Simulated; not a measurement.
# CH3F3SSn: a short trajectory

What does CH3F3SSn do in its first 20 fs with a Langevin thermostat, with the temperature set to 500 K?

Method: revPBE/def2-SVP with D3(BJ) dispersion; program: unnamed code, Gaussian basis.

### 1 The geometry

The structure was relaxed beforehand with PBE0-D4 in a triple-zeta def2 set. Sn takes the def2 core potential; no spin-orbit term is included.

SMILES `C[S][Sn]([F])([F])[F]`, 9 atoms, charge 0, spin multiplicity 1.

Atoms are counted from 1 here; the program's logs count them from 0.

Bond lengths: C1–S2 1.824 Å, C1–H7 1.088 Å, C1–H8 1.088 Å, C1–H9 1.090 Å, S2–Sn3 2.341 Å, Sn3–F4 1.896 Å, Sn3–F5 1.891 Å, Sn3–F6 1.897 Å. Angles: S2–C1–H7 111.5°, S2–C1–H8 111.4°, S2–C1–H9 104.7°, H7–C1–H8 111.0°, H7–C1–H9 109.0°, H8–C1–H9 109.0°, C1–S2–Sn3 98.4°, S2–Sn3–F4 113.8°, S2–Sn3–F5 113.7°, S2–Sn3–F6 113.2°, F4–Sn3–F5 106.2°, F4–Sn3–F6 102.7°, F5–Sn3–F6 106.4°.

### 2 The run

Contents of in.yaml:

```yaml
crystal:
  periodic: [false, false, false]
  atoms:
    - {symbol: C, position_ang: [-0.051424, -1.405400, 0.888702]}
    - {symbol: S, position_ang: [1.320596, -0.676340, -0.067701]}
    - {symbol: Sn, position_ang: [0.215837, 1.234135, -0.847406]}
    - {symbol: F, position_ang: [-1.312369, 0.854871, -1.904328]}
    - {symbol: F, position_ang: [1.308296, 2.370485, -1.891123]}
    - {symbol: F, position_ang: [-0.497274, 2.306219, 0.545282]}
    - {symbol: H, position_ang: [-0.371744, -0.745218, 1.692382]}
    - {symbol: H, position_ang: [-0.888187, -1.670405, 0.245364]}
    - {symbol: H, position_ang: [0.364767, -2.314848, 1.321730]}
basis:
  gaussian: {orbitals: def2-SVP}
hamiltonian: {xc: {name: revPBE}, dispersion: d3bj}
md: {timestep: 1 fs, n_steps: 20, ensemble: nvt_langevin, temperature: 500, initial_velocities: maxwell_boltzmann, friction: 0.01, seed: 676}
```

The run is started by

```
$ dft run in.yaml --threads 4 --pin off --events-out ev --progress --plain --max-ram 11315MiB
```

Log, cut to the lines that bear on the results:

```text
Functional definition: revPBE
  name "revPBE"
  cite "Zhang & Yang, Phys. Rev. Lett. 80, 890 (1998) doi:10.1103/PhysRevLett.80.890"
  cite "Perdew, Burke & Ernzerhof, Phys. Rev. Lett. 77, 3865 (1996) doi:10.1103/PhysRevLett.77.3865"
[...]
1272 factors; their error is unknown
[...]
mean field -25891.26688516 eV, -951.4865082988 hartree, gradient 8.2e-5 eV, S^2 0.000000; 0 other end points of the search recorded, 0 dependent functions left out
[...]
reference -25891.26693876 eV, -951.4865102683 hartree; 37, 37 occupied and 78, 78 virtual orbitals, 1272 factors
md step     0: t =     0.00 fs  T =   444.4 K  F+E_penalty+E_count = -25891.74786976 eV  E_kin = 0.517040 eV  (27 SCF iters)
[...]
md step     5: t =     5.00 fs  T =   609.8 K  F+E_penalty+E_count = -25891.77810923 eV  E_kin = 0.709348 eV  (29 SCF iters, 3 dispersion substeps)
[...]
md step    10: t =    10.00 fs  T =   612.5 K  F+E_penalty+E_count = -25891.83977787 eV  E_kin = 0.712550 eV  (30 SCF iters, 3 dispersion substeps)
[...]
md step    15: t =    15.00 fs  T =   566.2 K  F+E_penalty+E_count = -25891.74091113 eV  E_kin = 0.658695 eV  (31 SCF iters, 3 dispersion substeps)
[...]
md step    19: t =    19.00 fs  T =   359.7 K  F+E_penalty+E_count = -25891.49319245 eV  E_kin = 0.418472 eV  (31 SCF iters, 3 dispersion substeps)
[...]
md step    20: t =    20.00 fs  T =   392.0 K  F+E_penalty+E_count = -25891.48984684 eV  E_kin = 0.456043 eV  (31 SCF iters, 3 dispersion substeps)
Total energy: -25891.48990115 eV, -951.4947039851 hartree
Atom 0 at    -0.062215    -1.594361     0.891640 Å, force     1.212612    -1.505967    -0.069749 eV/Å
Atom 1 at     1.425890    -0.790909     0.027312 Å, force    -1.032100     0.527126     0.036468 eV/Å
Atom 2 at     0.191423     1.235909    -0.853880 Å, force    -0.827795     0.578174     0.152181 eV/Å
Atom 3 at    -1.459433     0.892572    -1.981678 Å, force     1.223625     0.115901     0.739614 eV/Å
Atom 4 at     1.377178     2.422907    -1.939416 Å, force    -0.586128    -0.619356     0.567957 eV/Å
Atom 5 at    -0.660957     2.388584     0.607298 Å, force     0.785009    -0.990924    -1.099311 eV/Å
Atom 6 at    -0.615557    -0.831381     1.415380 Å, force    -0.871397     0.700769     0.087206 eV/Å
Atom 7 at    -0.630944    -2.213138     0.117815 Å, force     0.334689     0.659383     1.012680 eV/Å
Atom 8 at     0.343048    -2.239729     1.768987 Å, force    -0.238515     0.534895    -1.427047 eV/Å
Dipole moment:     0.139507    -0.798831     0.422982 e Å
```

Wall time 28 s (4 threads of Intel Xeon Platinum 8259CL at 2.50GHz, shared host).

### 3 Frames and traces

Step by step, with energies from the first frame:

```
time (fs)  T (K)  potential (meV)  S2–Sn3 (Å)
      0.0    444              0.0       2.341
      1.0    411             40.1       2.351
      2.0    408             72.9       2.361
      3.0    479             19.3       2.372
      4.0    610            -44.6       2.383
      5.0    610            -30.2       2.395
      6.0    559             29.7       2.406
      7.0    527             66.9       2.418
      8.0    548             43.6       2.429
      9.0    585            -24.4       2.438
     10.0    613            -91.9       2.447
     11.0    653           -107.8       2.456
     12.0    606            -55.7       2.464
     13.0    551              4.8       2.473
     14.0    563             14.4       2.482
     15.0    566              7.0       2.490
     16.0    489             46.0       2.498
     17.0    452            128.2       2.506
     18.0    398            209.2       2.514
     19.0    360            254.7       2.523
     20.0    392            258.0       2.531
```

Positions (Å) and forces (eV/Å) at 20.0 fs:

```xyz
9

C    -0.062   -1.594    0.892    1.213   -1.506   -0.070
S     1.426   -0.791    0.027   -1.032    0.527    0.036
Sn    0.191    1.236   -0.854   -0.828    0.578    0.152
F    -1.459    0.893   -1.982    1.224    0.116    0.740
F     1.377    2.423   -1.939   -0.586   -0.619    0.568
F    -0.661    2.389    0.607    0.785   -0.991   -1.099
H    -0.616   -0.831    1.415   -0.871    0.701    0.087
H    -0.631   -2.213    0.118    0.335    0.659    1.013
H     0.343   -2.240    1.769   -0.239    0.535   -1.427
```

### 4 Summary of results

| quantity | value |
| --- | --- |
| length | 20 steps of 1.0 fs |
| temperature, first and last frame | 444, 392 K |
| temperature, second half | mean 513 K, from 360 to 653 K |
| swing of the potential | 366 meV |
| range of S2–Sn3 | 2.341 to 2.531 Å |

**Reading.** The first value differs from the one set because the log counts other degrees of freedom than the draw of velocities did. A run of 20 fs gives no averages.
